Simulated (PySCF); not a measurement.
# [SiF3]− (SMILES F[Si-](F)F) at r2SCAN/STO-6G

What is the vertical ionisation energy of [SiF3]− at r2SCAN/STO-6G? 

The calculation is run with PySCF 2.14.0.

## (1) The molecule

The species is [SiF3]− (4 atoms), meant as a singlet with charge -1. As SMILES, `F[Si-](F)F`. The coordinates come from a GFN2-xTB relaxation.

Bond lengths: Si1–F2 1.693 Å, Si1–F3 1.696 Å, Si1–F4 1.697 Å. Angles: F2–Si1–F3 93.7°, F2–Si1–F4 93.6°, F3–Si1–F4 93.7°.

## (2) A single-point energy at r2SCAN/STO-6G

Input file run.py:

```python
from pyscf import gto, dft

mol = gto.M(
    atom=[
    ('Si', (-0.004470, 0.005770, 0.685050)),
    ('F', (1.428310, -0.030960, -0.216950)),
    ('F', (-0.687310, 1.250250, -0.242810)),
    ('F', (-0.736530, -1.225060, -0.225300)),
],
    verbose=4,
    charge=-1,
    basis='sto-6g',
    max_memory=1860,
    spin=0,
)

calc0 = dft.RKS(mol)
calc0.xc = 'r2scan'
calc0.conv_tol = 1e-10
calc0.grids.level = 5
calc0.kernel()
if not calc0.converged:
    calc0 = calc0.newton().run(calc0.mo_coeff, calc0.mo_occ)

e_final = calc0.e_tot
print('E = %.10f Eh' % e_final)
```

Launch:

```bash
OMP_NUM_THREADS=1 python run.py
```

Log:

```text
PySCF version 2.14.0

[INPUT] num. atoms = 4
[INPUT] num. electrons = 42
[INPUT] charge = -1
[INPUT] spin (= nelec alpha-beta = 2S) = 0
[INPUT] symmetry False subgroup None
[INPUT] Mole.unit = angstrom
[INPUT] Symbol           X                Y                Z      unit          X                Y                Z       unit  Magmom
[INPUT]  1 Si    -0.004470000000   0.005770000000   0.685050000000 AA   -0.008447075777   0.010903719739   1.294556881633 Bohr   0.0
[INPUT]  2 F      1.428310000000  -0.030960000000  -0.216950000000 AA    2.699114720978  -0.058505920817  -0.409976082724 Bohr   0.0
[INPUT]  3 F     -0.687310000000   1.250250000000  -0.242810000000 AA   -1.298827662675   2.362630087237  -0.458844400306 Bohr   0.0
[INPUT]  4 F     -0.736530000000  -1.225060000000  -0.225300000000 AA   -1.391839982526  -2.315027886160  -0.425755295865 Bohr   0.0

nuclear repulsion = 169.961164030421
number of shells = 14
number of NR pGTOs = 144
number of NR cGTOs = 24
basis = sto-6g
ecp = {}

******** <class 'pyscf.dft.rks.RKS'> ********
method = RKS
initial guess = minao
damping factor = 0
level_shift factor = 0
DIIS = <class 'pyscf.scf.diis.CDIIS'>
diis_start_cycle = 1
diis_space = 8
diis_damp = 0
SCF conv_tol = 1e-10
SCF conv_tol_grad = None
SCF max_cycles = 50
direct_scf = True
direct_scf_tol = 1e-13
XC library pyscf.dft.libxc version 7.0.0
    S. Lehtola, C. Steigemann, M. J.T. Oliveira, and M. A.L. Marques.,  SoftwareX 7, 1–5 (2018)
XC functionals = r2scan
    J. W. Furness, A. D. Kaplan, J. Ning, J. P. Perdew, and J. Sun.,  J. Phys. Chem. Lett. 11, 8208-8215 (2020)
    J. W. Furness, A. D. Kaplan, J. Ning, J. P. Perdew, and J. Sun.,  J. Phys. Chem. Lett. 11, 9248-9248 (2020)
    J. W. Furness, A. D. Kaplan, J. Ning, J. P. Perdew, and J. Sun.,  J. Phys. Chem. Lett. 11, 8208-8215 (2020)
    J. W. Furness, A. D. Kaplan, J. Ning, J. P. Perdew, and J. Sun.,  J. Phys. Chem. Lett. 11, 9248-9248 (2020)
radial grids:
    Treutler-Ahlrichs [JCP 102, 346 (1995); DOI:10.1063/1.469408] (M4) radial grids

becke partition: Becke, JCP 88, 2547 (1988); DOI:10.1063/1.454033
pruning grids: <function nwchem_prune>
grids dens level: 5
symmetrized grids: False
atomic radii adjust function: <function treutler_atomic_radii_adjust>
small_rho_cutoff = 0
Set gradient conv threshold to 1e-05
Initial guess from minao.
tot grids = 175192
init E= -586.397763827072
  HOMO = -0.258282656097181  LUMO = 0.0759813405908258  gap/eV = 9.09579
cycle= 1 E= -586.07266423581  delta_E= 0.325  |g|= 0.555  |ddm|= 2.36
  HOMO = 0.334406276775653  LUMO = 0.567827432036164  gap/eV = 6.35171
cycle= 2 E= -586.0063026276  delta_E= 0.0664  |g|= 0.74  |ddm|= 2.08
  HOMO = 0.27873066922245  LUMO = 0.586425743867491  gap/eV = 8.37281
cycle= 3 E= -586.222908105855  delta_E= -0.217  |g|= 0.00991  |ddm|= 1.13
  HOMO = 0.275378652390954  LUMO = 0.582718883765127  gap/eV = 8.36315
cycle= 4 E= -586.222943415345  delta_E= -3.53e-05  |g|= 0.00267  |ddm|= 0.0192
  HOMO = 0.275345555015188  LUMO = 0.582703015155682  gap/eV = 8.36362
cycle= 5 E= -586.222945312993  delta_E= -1.9e-06  |g|= 0.0017  |ddm|= 0.00796
  HOMO = 0.275337138942608  LUMO = 0.582778723560692  gap/eV = 8.36591
cycle= 6 E= -586.222946639626  delta_E= -1.33e-06  |g|= 3.68e-05  |ddm|= 0.00325
  HOMO = 0.275335644164574  LUMO = 0.58278007298739  gap/eV = 8.36599
cycle= 7 E= -586.222946640237  delta_E= -6.1e-10  |g|= 1.78e-06  |ddm|= 6.4e-05
  HOMO = 0.27533562430173  LUMO = 0.582780188735695  gap/eV = 8.36599
cycle= 8 E= -586.222946640237  delta_E=    0  |g|= 8.73e-07  |ddm|= 5.39e-06
  HOMO = 0.275335623915002  LUMO = 0.582780176524179  gap/eV = 8.36599
Extra cycle  E= -586.222946640238  delta_E= -1.02e-12  |g|= 1.29e-06  |ddm|= 4.15e-06
converged SCF energy = -586.222946640238
E = -586.2229466402 Eh
```

Wall time 5.4 s (1 thread of Arm Neoverse V1, shared host); peak memory 0.22 GiB.

## (3) Doublet neutral SiF3, same level

Input file job.py:

```python
from pyscf import gto, dft

mol = gto.Mole()
mol.atom = '''
Si      -0.004470       0.005770       0.685050
F        1.428310      -0.030960      -0.216950
F       -0.687310       1.250250      -0.242810
F       -0.736530      -1.225060      -0.225300
'''
mol.verbose = 3
mol.max_memory = 1860
mol.spin = 1
mol.basis = 'sto-6g'
mol.build()

mf = dft.UKS(mol, xc='r2scan')
mf.conv_tol = 1e-10
mf.grids.level = 5
mf.kernel()
if not mf.converged:
    mf = mf.newton().run(mf.mo_coeff, mf.mo_occ)

e_final = mf.e_tot
print('Final energy', e_final)
```

Launch:

```bash
OMP_NUM_THREADS=1 python job.py
```

Log:

```text
WARN: HOMO -0.258282656097183 >= LUMO -0.258282656097181

converged SCF energy = -586.330959369503  <S^2> = 0.75258396  2S+1 = 2.0025823
Final energy -586.3309593695031
```

Wall time 14 s (1 thread of Arm Neoverse V1, shared host); peak memory 0.23 GiB.

## (4) Results

At r2SCAN/STO-6G:

| quantity | value |
| --- | --- |
| singlet [SiF3]−: total energy | -586.22295 Eh |
| singlet [SiF3]−: HOMO energy | 7.49 eV |
| singlet [SiF3]−: LUMO energy | 15.86 eV |
| singlet [SiF3]−: HOMO–LUMO gap (to an unbound level, set by the basis) | 8.37 eV |
| doublet neutral SiF3: total energy | -586.33096 Eh |
| doublet neutral SiF3: dipole moment | 1.64 D |
| doublet neutral SiF3: HOMO energy (highest over α and β) | -2.91 eV |
| doublet neutral SiF3: LUMO energy (lowest over α and β) | -1.54 eV |
| doublet neutral SiF3: ⟨S²⟩ | 0.753 |
| vertical ionisation energy (to the doublet neutral) | -2.939 eV |

**Reading.** The species is unbound against losing an electron at this level, by 2.94 eV (−68 kcal/mol); missing correlation or diffuse functions can give that sign where the real anion is bound. In a minimal basis such a difference can be off by several eV, whatever the method. Mulliken charges (singlet [SiF3]−) run from -0.39 on F4 to +0.18 on Si1; they depend strongly on the basis. Mulliken charges (doublet neutral SiF3) run from -0.22 on F2 to +0.65 on Si1.
